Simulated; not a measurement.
# WS2 (R3m): how far a G0W0 gap depends on its settings, part 2 of 2

Plane waves.

### 3 204 empty bands, 140 eV

The input, input.yaml:

```yaml
crystal:
  lattice:
    - [1.5858867108, 0.9156121194, 6.2374760079]
    - [-1.5858867108, 0.9156121194, 6.2374760079]
    - [0.0, -1.8312242388, 6.2374760079]
  atoms:
    - { symbol: W, position: [0.000666224, 0.000666224, 0.000666224] }
    - { symbol: S, position: [0.2505579544, 0.2505579544, 0.2505579544] }
    - { symbol: S, position: [0.4174758215, 0.4174758215, 0.4174758215] }
kpoints:
  mp_grid: { grid: [6, 6, 6] }
hamiltonian:
  xc: r2scan
scf:
  occupations: { method: fixed }
gw:
  n_empty_bands: 204
  ecut_chi: 140
  qp_bands: [v2, c2]
  qp_kpoints: band_edges
  screening: { model: contour_deformation }
```

Started as:

```sh
$ dft run input.yaml --threads 2 --pin off --max-ram 3686MiB --backend cpu --events-out ev --progress --plain --runs-dir out
```

Output:

```text
Warning: RAYON_NUM_THREADS=2 ignored (pool sized by the plan → 2); use --threads N
Engine: dft, aarch64-unknown-linux-gnu
Pseudopotentials: kind: paw
Pseudopotential: W, paw, valence charge 14, recommended cutoff 500 eV (meta_gga), W.paw
Pseudopotential: S, paw, valence charge 6, recommended cutoff 500 eV (meta_gga), S.paw
Functional definition: r2SCAN
  parameter k0 = 0.174
  parameter k1 = 0.065
  parameter a1 = 4.9479
  exchange = r2scan_x(k0 = k0, k1 = k1, a1 = a1)
  correlation = r2scan_c
Crystal: 3 atoms, lattice volume = 54.343 Å³
Basis set: ecut = 500 eV, 1373 PW (Γ), exchange–correlation on 192×192×192 points (64 copies of the dense FFT grid, shifted against one another)
Bands: 17, of which v1, the nominal top of the filled ones, is band 13 counted from 1 (12 counted from 0)
Symmetry: 6 space group operations
Space group: R3m (ITA 160), of the structure as read, at distance tolerance 3.8e-5 Å
k-points: 32 of 216 (time reversal used)
Non-local potential: W, projectors of the file, l = 0: 3, l = 1: 2, l = 2: 2, l = 3: 1
Non-local potential: S, projectors of the file, l = 0: 2, l = 1: 2, l = 2: 2
PAW form: soft (Blöchl's): semilocal exchange-correlation on the pseudo side does not see the compensation charge
PAW frozen core: W, regenerated for the run's functional (the file was generated under x = pbe(κ = 0.804, μ = 0.2195149727645171), c = pbe(β = 0.06672455060314922))
PAW frozen core: S, regenerated for the run's functional (the file was generated under x = pbe(κ = 0.804, μ = 0.2195149727645171), c = pbe(β = 0.06672455060314922))
PAW one-centre angular grid: W, 590 points (default); XC on 160 Gauss nodes
PAW one-centre angular grid: S, 302 points (default); XC on 160 Gauss nodes
Initial density: superposition of atomic densities (neutral atoms: chi_scale 0, normalization atom), corrected by the library's trained network
Initial wavefunctions: pseudopotential atomic-orbital guess
Functional: x = r2scan, c = r2scan; τ floored in thin density (d = 2e-4 eV/Å³)
SCF iter   1: F=—  HF=-12211.562156 eV  |F-HF|=—  |Δ(HF+E_count)|=         —  Δρ=7.94e-3  dr2=2.25e-2  dr2_τ=8.30e-2  ethr=1.77e-3  ⟨swp⟩=5.0  Hψ=2713  notcnv=0  defer=49
preconditioner: auto → none  [insulator: Δε(μ)=1.180 eV  Ē_g=9.256 eV  n_scr=16 (ndim 8)  ℏωp=21.4 eV  f_vac=0.021  ε∞_Penn≈6.3]
SCF iter   2: F=—  HF=-12211.637109 eV  |F-HF|=—  |Δ(HF+E_count)|=   7.50e-2  Δρ=5.93e-3  dr2=3.58e-2  dr2_τ=2.74e-3  ethr=8.67e-5  ⟨swp⟩=2.8  Hψ=1194  notcnv=0  defer=64
SCF iter   3: F=—  HF=-12211.634501 eV  |F-HF|=—  |Δ(HF+E_count)|=   2.61e-3  Δρ=3.60e-3  dr2=8.37e-3  dr2_τ=6.14e-4  ethr=8.67e-5  ⟨swp⟩=2.6  Hψ=854  notcnv=0  defer=64
SCF iter   4: F=—  HF=-12211.635135 eV  |F-HF|=—  |Δ(HF+E_count)|=   6.34e-4  Δρ=1.55e-3  dr2=4.79e-4  dr2_τ=5.08e-5  ethr=3.22e-5  ⟨swp⟩=2.1  Hψ=787  notcnv=0  defer=64
SCF iter   5: F=—  HF=-12211.635746 eV  |F-HF|=—  |Δ(HF+E_count)|=   6.11e-4  Δρ=3.81e-4  dr2=7.93e-5  dr2_τ=4.62e-6  ethr=1.84e-6  ⟨swp⟩=2.1  Hψ=914  notcnv=0  defer=64
SCF iter   6: F=—  HF=-12211.635763 eV  |F-HF|=—  |Δ(HF+E_count)|=   1.69e-5  Δρ=1.20e-4  dr2=1.26e-5  dr2_τ=6.10e-7  ethr=3.05e-7  ⟨swp⟩=2.2  Hψ=796  notcnv=0  defer=27
SCF iter   7: F=—  HF=-12211.635761 eV  |F-HF|=—  |Δ(HF+E_count)|=   1.92e-6  Δρ=4.12e-5  dr2=3.69e-7  dr2_τ=3.28e-8  ethr=4.83e-8  ⟨swp⟩=2.4  Hψ=796  notcnv=0  defer=28
SCF iter   8: F=-12211.635761 eV  HF=-12211.635761 eV  |F-HF|=2.52e-8  |Δ(HF+E_count)|=   4.68e-7  Δρ=1.01e-5  dr2=2.22e-8  dr2_τ=1.59e-9  ethr=3.85e-10  ⟨swp⟩=6.2  Hψ=2404  notcnv=0
SCF 1 converged in 8 iterations: F = -12211.635761 eV  dr2 = 2.22e-8
NSCF: frozen V_eff on 32 k-points
G₀W₀ screening: q 1/32
G₀W₀ screening: q 2/32 (q-point 6)
G₀W₀ screening: q 3/32 (q-point 7)
G₀W₀ screening: q 4/32 (q-point 8)
G₀W₀ screening: q 5/32 (q-point 11)
G₀W₀ screening: q 6/32 (q-point 20)
G₀W₀ screening: q 7/32 (q-point 21)
G₀W₀ screening: q 8/32 (q-point 22)
G₀W₀ screening: q 9/32 (q-point 24)
G₀W₀ screening: q 10/32 (q-point 2)
G₀W₀ screening: q 11/32 (q-point 3)
G₀W₀ screening: q 12/32 (q-point 5)
G₀W₀ screening: q 13/32 (q-point 9)
G₀W₀ screening: q 14/32 (q-point 10)
G₀W₀ screening: q 15/32 (q-point 12)
G₀W₀ screening: q 16/32 (q-point 15)
G₀W₀ screening: q 17/32 (q-point 16)
G₀W₀ screening: q 18/32 (q-point 17)
G₀W₀ screening: q 19/32 (q-point 18)
G₀W₀ screening: q 20/32 (q-point 19)
G₀W₀ screening: q 21/32 (q-point 23)
G₀W₀ screening: q 22/32 (q-point 25)
G₀W₀ screening: q 23/32 (q-point 26)
G₀W₀ screening: q 24/32 (q-point 28)
G₀W₀ screening: q 25/32 (q-point 29)
G₀W₀ screening: q 26/32 (q-point 30)
G₀W₀ screening: q 27/32 (q-point 31)
G₀W₀ screening: q 28/32 (q-point 4)
G₀W₀ screening: q 29/32 (q-point 13)
G₀W₀ screening: q 30/32 (q-point 14)
G₀W₀ screening: q 31/32 (q-point 27)
G₀W₀ screening: q 32/32
G₀W₀ self-energy: k 1/14
G₀W₀ self-energy: k 2/14
G₀W₀ self-energy: k 3/14
G₀W₀ self-energy: k 4/14
G₀W₀ self-energy: k 5/14
G₀W₀ self-energy: k 6/14
G₀W₀ self-energy: k 7/14
G₀W₀ self-energy: k 8/14
G₀W₀ self-energy: k 9/14
G₀W₀ self-energy: k 10/14
G₀W₀ self-energy: k 11/14
G₀W₀ self-energy: k 12/14
G₀W₀ self-energy: k 13/14
G₀W₀ self-energy: k 14/14
NSCF: frozen V_eff on 1 k-points
NSCF: frozen V_eff on 1 k-points
NSCF: frozen V_eff on 1 k-points
SCF converged after 8 iterations
Free energy (F): -12211.635761 eV
Harris-Foulkes:  -12211.635761 eV  (|F-HF|=2.52e-8)
Internal energy: -12211.635761 eV  (E = F + TS)
E sigma→0 (E₀):  -12211.635761 eV
Fermi energy:    11.270834 eV
--- Per-component energies (eV) ---
  E_band       = -215.752880
  E_kinetic    = 667.030226
  E_local      = -1812.582786  (includes V_loc(G=0)·N_el)
  E_nonlocal   = 57.801177
  E_hartree    = 721.781461
  E_xc         = -433.511554
  E_vxc        = -450.208173  (∫ρ·V_xc dr)
  E_paw        = -9812.217077  (= ΣΔE_a)
  E_vpaw       = -143.610647  (= ΣTr[D̂ρ^β])
  E_aug_tail   = -0.000048  (compensation charges beyond the density's cutoff)
  E_vtau       = 22.251629  (kinetic-family band-sum trace: ∫τ·v_τ [+ j·A + Jᵃ·Aᵃ] dr)
  E_ewald      = -1599.129677
  E_core_change = -0.807482  (= ΣΔE_core)
  E_smearing   = -0.000000  (= −TS)
  E_closure    = 0.000000  (closes the sum)
  Σ components = -12211.635761   (vs F -12211.635761, Δ=0.00e0)
--- Band table (eV; the first three rows and the last of 32) ---
  k-point 0: bands = ["-65.2839", "-28.9312", "-28.7590", "-28.7590", "-5.0597", "-3.0351", "3.4263", "7.5397", "7.5397", "8.8066", "8.8066", "9.5444", "10.0900", "13.6313", "13.6313", "13.8912", "13.8912"]
  k-point 1: bands = ["-65.2790", "-28.9137", "-28.8532", "-28.7808", "-4.5896", "-2.9000", "3.9815", "6.5289", "7.5364", "7.9838", "8.1750", "9.6061", "10.0286", "12.9519", "13.5626", "13.8247", "14.3468"]
  k-point 2: bands = ["-65.2691", "-29.0374", "-28.8785", "-28.8242", "-3.4804", "-2.5895", "4.3783", "5.5731", "6.0307", "7.2694", "8.8599", "8.8681", "9.2871", "13.1226", "13.3914", "14.8422", "15.1642"]
  k-point 31: bands = ["-65.2839", "-28.9313", "-28.7590", "-28.7590", "-4.8664", "-3.4076", "4.3882", "7.3768", "7.5246", "7.5246", "8.8375", "8.8375", "11.2708", "13.7079", "13.7079", "13.7737", "13.7737"]
--- G₀W₀: contour deformation, 7 samples at zero and on the imaginary axis and 2 off it, 216 q-points, 204 empty bands' worth ---
  eigenvalues of the whole cell's RPA ε∞ on this k-mesh (on a slab, of 1 + 4πα/V) = 5.1406, 12.9333, 12.9333; static W/v taken at q = 0 is 0.029507
  gw.qp_kpoints: band_edges: 14 of 32 stored k-points solved, in 1 pass; an edge of the gap read off the rows below is read off those points alone
    valence top: of the k-points left out ik 13 came nearest to being solved in a further pass, in band 13 (counted from 1, as in the quasiparticle table): it holds the edge there only if its correction is more favourable than any solved in that band by at least 0.613 eV; those differ by 0.111 eV
    conduction bottom: of the k-points left out ik 4 came nearest to being solved in a further pass, in band 14 (counted from 1, as in the quasiparticle table): it holds the edge there only if its correction is more favourable than any solved in that band by at least 0.567 eV; those differ by 0.142 eV
    ik  band        ε_KS         Σx   Σc(E_QP)       V_xc       Z   E_QP_lin       E_QP  E_QP is
     1    12      9.6061   -18.7511     1.9665   -16.4829  0.7614     9.3030     9.3044  root
     1    13     10.0286   -18.9987     1.0739   -17.7697  0.7561     9.8731     9.8735  root
     1    14     12.9519   -13.2857    -3.9522   -17.4738  0.7653    13.1885    13.1877  root
     1    15     13.5626   -14.3111    -4.1621   -18.7751  0.7518    13.8662    13.8644  root
     3    12      9.2551   -19.1731     1.9749   -16.9496  0.7612     9.0055     9.0065  root
     3    13      9.5103   -18.0859     1.3991   -16.4564  0.7612     9.2789     9.2798  root
     3    14     13.6506   -16.8378    -4.8124   -22.0231  0.7417    14.0264    14.0235  root
     3    15     13.9838   -15.2857    -4.8068   -20.3950  0.7370    14.2888    14.2864  root
     5    12      9.2131   -18.9596     2.1635   -16.4902  0.7572     8.9056     8.9072  root
     5    13      9.6807   -19.6205     1.1924   -18.2972  0.7528     9.5496     9.5498  root
     5    14     12.6474   -13.4453    -3.8789   -17.5733  0.7688    12.8973    12.8965  root
     5    15     13.4996   -14.8619    -4.4976   -19.6815  0.7521    13.8237    13.8216  root
     8    12      9.3687   -19.1537     2.1225   -16.7316  0.7579     9.0676     9.0691  root
     8    13      9.6756   -19.6318     1.1771   -18.3289  0.7525     9.5495     9.5498  root
     8    14     12.4604   -13.1452    -3.7953   -17.1714  0.7714    12.6919    12.6912  root
     8    15     13.5247   -15.0394    -4.5158   -19.8786  0.7494    13.8502    13.8480  root
     9    12      8.7784   -19.5888     2.0697   -17.2967  0.7534     8.5550     8.5559  root
     9    13      9.3833   -18.8385     1.3377   -17.3353  0.7523     9.2173     9.2178  root
     9    14     13.2698   -15.4285    -4.3661   -20.1369  0.7531    13.6142    13.6121  root
     9    15     13.3194   -14.1423    -4.3067   -18.7262  0.7571    13.5980    13.5966  root
    10    12      8.3346   -19.1176     2.4987   -16.3143  0.7431     8.0278     8.0300  root
    10    13      9.9530   -19.1088     0.9992   -17.9645  0.7600     9.8076     9.8078  root
    10    14     13.3048   -15.2668    -4.1898   -19.7522  0.7543    13.6018    13.6002  root
    10    15     14.0790   -15.9088    -4.9822   -21.2230  0.7365    14.4140    14.4109  root
    11    12      8.0527   -19.8274     2.6128   -16.9382  0.7326     7.7744     7.7763  root
    11    13     10.5681   -19.0703     0.4802   -18.4693  0.7643    10.4472    10.4474  root
    11    14     12.5310   -15.9368    -3.8541   -20.1125  0.7614    12.8540    12.8526  root
    11    15     14.0562   -12.3349    -4.5687   -17.2250  0.7657    14.3796    14.3776  root
    18    12      8.9218   -18.4929     2.1236   -16.0580  0.7562     8.6088     8.6106  root
    18    13     10.3960   -19.3635     0.9161   -18.3038  0.7591    10.2523    10.2525  root
    18    14     13.3186   -13.8008    -4.1535   -18.2271  0.7607    13.5926    13.5914  root
    18    15     13.3965   -14.1587    -4.0610   -18.5193  0.7553    13.6977    13.6961  root
    19    12      8.9986   -18.7901     2.2457   -16.2264  0.7568     8.6788     8.6806  root
    19    13      9.6662   -19.5735     1.2047   -18.2344  0.7526     9.5315     9.5318  root
    19    14     12.9525   -13.9313    -4.0677   -18.2873  0.7638    13.2420    13.2408  root
    19    15     13.5472   -14.5271    -4.5056   -19.3498  0.7573    13.8662    13.8643  root
    24    12      8.0550   -19.8271     2.6117   -16.9389  0.7327     7.7767     7.7786  root
    24    13     10.5688   -19.0744     0.4806   -18.4731  0.7643    10.4480    10.4482  root
    24    14     12.5310   -15.9364    -3.8541   -20.1121  0.7614    12.8540    12.8526  root
    24    15     14.0409   -12.2995    -4.5639   -17.1811  0.7660    14.3606    14.3587  root
    26    12      8.8298   -20.3236     1.6081   -18.5629  0.7588     8.6769     8.6773  root
    26    13     11.1200   -19.4607     0.5586   -18.7711  0.7617    10.9889    10.9891  root
    26    14     13.6814   -13.7640    -4.2761   -18.3864  0.7619    14.0296    14.0276  root
    26    15     13.6814   -13.7640    -4.2761   -18.3864  0.7619    14.0296    14.0276  root
    27    12      8.8398   -18.6813     2.1019   -16.2776  0.7573     8.5365     8.5381  root
    27    13     10.4229   -19.3216     0.8656   -18.3166  0.7593    10.2833    10.2835  root
    27    14     13.4269   -13.9127    -4.2054   -18.4057  0.7600    13.7159    13.7145  root
    27    15     13.4764   -14.2682    -4.0889   -18.6591  0.7539    13.7801    13.7784  root
    29    12      8.7597   -18.6738     2.1304   -16.2397  0.7568     8.4543     8.4559  root
    29    13     10.4552   -19.3670     0.8394   -18.3914  0.7593    10.3187    10.3190  root
    29    14     13.3984   -14.1845    -4.0496   -18.5341  0.7553    13.7000    13.6985  root
    29    15     13.5831   -13.9968    -4.3798   -18.6877  0.7629    13.8959    13.8941  root
    31    12      8.8375   -20.3286     1.5991   -18.5779  0.7590     8.6856     8.6859  root
    31    13     11.2708   -19.6205     0.4480   -19.0531  0.7613    11.1513    11.1515  root
    31    14     13.7079   -13.7486    -4.2794   -18.3688  0.7609    14.0507    14.0487  root
    31    15     13.7079   -13.7486    -4.2794   -18.3688  0.7609    14.0507    14.0487  root
```

Wall time 21 min (2 threads of Arm Neoverse V2, shared host); peak memory 1.1 GiB.

With 204 empty bands and 140 eV for the screening, the 6×6×6 mesh shows 1.19 eV for r2SCAN and 1.54 eV for the quasiparticles (+0.35 eV). The renormalisation factors Z of the two edge bands lie between 0.74 and 0.77.

### 4 375 empty bands, 210 eV

input.yaml, as its differences from that of step 3:

```diff
@@ -16,4 +16,4 @@
 gw:
-  n_empty_bands: 204
-  ecut_chi: 140
+  n_empty_bands: 375
+  ecut_chi: 210
   qp_bands: [v2, c2]
```

Started as:

```sh
$ dft run input.yaml --threads 2 --pin off --max-ram 3686MiB --backend cpu --events-out ev --progress --plain --runs-dir out
```

Output:

```text
Warning: RAYON_NUM_THREADS=2 ignored (pool sized by the plan → 2); use --threads N
Engine: dft, aarch64-unknown-linux-gnu
Pseudopotentials: kind: paw
Pseudopotential: W, paw, valence charge 14, recommended cutoff 500 eV (meta_gga), W.paw
Pseudopotential: S, paw, valence charge 6, recommended cutoff 500 eV (meta_gga), S.paw
Functional definition: r2SCAN
  parameter k0 = 0.174
  parameter k1 = 0.065
  parameter a1 = 4.9479
  exchange = r2scan_x(k0 = k0, k1 = k1, a1 = a1)
  correlation = r2scan_c
Crystal: 3 atoms, lattice volume = 54.343 Å³
Basis set: ecut = 500 eV, 1373 PW (Γ), exchange–correlation on 192×192×192 points (64 copies of the dense FFT grid, shifted against one another)
Bands: 17, of which v1, the nominal top of the filled ones, is band 13 counted from 1 (12 counted from 0)
Symmetry: 6 space group operations
Space group: R3m (ITA 160), of the structure as read, at distance tolerance 3.8e-5 Å
k-points: 32 of 216 (time reversal used)
Non-local potential: W, projectors of the file, l = 0: 3, l = 1: 2, l = 2: 2, l = 3: 1
Non-local potential: S, projectors of the file, l = 0: 2, l = 1: 2, l = 2: 2
PAW form: soft (Blöchl's): semilocal exchange-correlation on the pseudo side does not see the compensation charge
PAW frozen core: W, regenerated for the run's functional (the file was generated under x = pbe(κ = 0.804, μ = 0.2195149727645171), c = pbe(β = 0.06672455060314922))
PAW frozen core: S, regenerated for the run's functional (the file was generated under x = pbe(κ = 0.804, μ = 0.2195149727645171), c = pbe(β = 0.06672455060314922))
PAW one-centre angular grid: W, 590 points (default); XC on 160 Gauss nodes
PAW one-centre angular grid: S, 302 points (default); XC on 160 Gauss nodes
Initial density: superposition of atomic densities (neutral atoms: chi_scale 0, normalization atom), corrected by the library's trained network
Initial wavefunctions: pseudopotential atomic-orbital guess
Functional: x = r2scan, c = r2scan; τ floored in thin density (d = 2e-4 eV/Å³)
SCF iter   1: F=—  HF=-12211.562156 eV  |F-HF|=—  |Δ(HF+E_count)|=         —  Δρ=7.94e-3  dr2=2.25e-2  dr2_τ=8.30e-2  ethr=1.77e-3  ⟨swp⟩=5.0  Hψ=2713  notcnv=0  defer=49
preconditioner: auto → none  [insulator: Δε(μ)=1.180 eV  Ē_g=9.256 eV  n_scr=16 (ndim 8)  ℏωp=21.4 eV  f_vac=0.021  ε∞_Penn≈6.3]
SCF iter   2: F=—  HF=-12211.637109 eV  |F-HF|=—  |Δ(HF+E_count)|=   7.50e-2  Δρ=5.93e-3  dr2=3.58e-2  dr2_τ=2.74e-3  ethr=8.67e-5  ⟨swp⟩=2.8  Hψ=1194  notcnv=0  defer=64
SCF iter   3: F=—  HF=-12211.634501 eV  |F-HF|=—  |Δ(HF+E_count)|=   2.61e-3  Δρ=3.60e-3  dr2=8.37e-3  dr2_τ=6.14e-4  ethr=8.67e-5  ⟨swp⟩=2.6  Hψ=854  notcnv=0  defer=64
SCF iter   4: F=—  HF=-12211.635135 eV  |F-HF|=—  |Δ(HF+E_count)|=   6.34e-4  Δρ=1.55e-3  dr2=4.79e-4  dr2_τ=5.08e-5  ethr=3.22e-5  ⟨swp⟩=2.1  Hψ=787  notcnv=0  defer=64
SCF iter   5: F=—  HF=-12211.635746 eV  |F-HF|=—  |Δ(HF+E_count)|=   6.11e-4  Δρ=3.81e-4  dr2=7.93e-5  dr2_τ=4.62e-6  ethr=1.84e-6  ⟨swp⟩=2.1  Hψ=914  notcnv=0  defer=64
SCF iter   6: F=—  HF=-12211.635763 eV  |F-HF|=—  |Δ(HF+E_count)|=   1.69e-5  Δρ=1.20e-4  dr2=1.26e-5  dr2_τ=6.10e-7  ethr=3.05e-7  ⟨swp⟩=2.2  Hψ=796  notcnv=0  defer=27
SCF iter   7: F=—  HF=-12211.635761 eV  |F-HF|=—  |Δ(HF+E_count)|=   1.92e-6  Δρ=4.12e-5  dr2=3.69e-7  dr2_τ=3.28e-8  ethr=4.83e-8  ⟨swp⟩=2.4  Hψ=796  notcnv=0  defer=28
SCF iter   8: F=-12211.635761 eV  HF=-12211.635761 eV  |F-HF|=2.52e-8  |Δ(HF+E_count)|=   4.68e-7  Δρ=1.01e-5  dr2=2.22e-8  dr2_τ=1.59e-9  ethr=3.85e-10  ⟨swp⟩=6.2  Hψ=2404  notcnv=0
SCF 1 converged in 8 iterations: F = -12211.635761 eV  dr2 = 2.22e-8
NSCF: frozen V_eff on 32 k-points
G₀W₀ screening: q 1/32
G₀W₀ screening: q 2/32 (q-point 6)
G₀W₀ screening: q 3/32 (q-point 7)
G₀W₀ screening: q 4/32 (q-point 8)
G₀W₀ screening: q 5/32 (q-point 11)
G₀W₀ screening: q 6/32 (q-point 20)
G₀W₀ screening: q 7/32 (q-point 21)
G₀W₀ screening: q 8/32 (q-point 22)
G₀W₀ screening: q 9/32 (q-point 24)
```

Wall time 31 min (2 threads of Arm Neoverse V2, shared host).

The run was cut off at its time limit, and its values are not used.

### 5 Results

What follows sums up all 2 parts.

```
 start  potentials  frequencies  empty bands  cutoff (eV)   mesh  Kohn-Sham gap (eV)  G0W0 gap (eV)
r2SCAN         PAW         full           88           80  6×6×6                1.19           1.49
r2SCAN         PAW         full          204          140  6×6×6                1.19           1.54
```

Gaps are those on each run's own mesh. Runs that failed or were set aside have no row.

With bands and cutoff raised together, from 88 bands at 80 eV to 204 at 140 eV, the gap moves by +0.05 eV; the steps shown don't fix a limit. Spin-orbit coupling is left out.
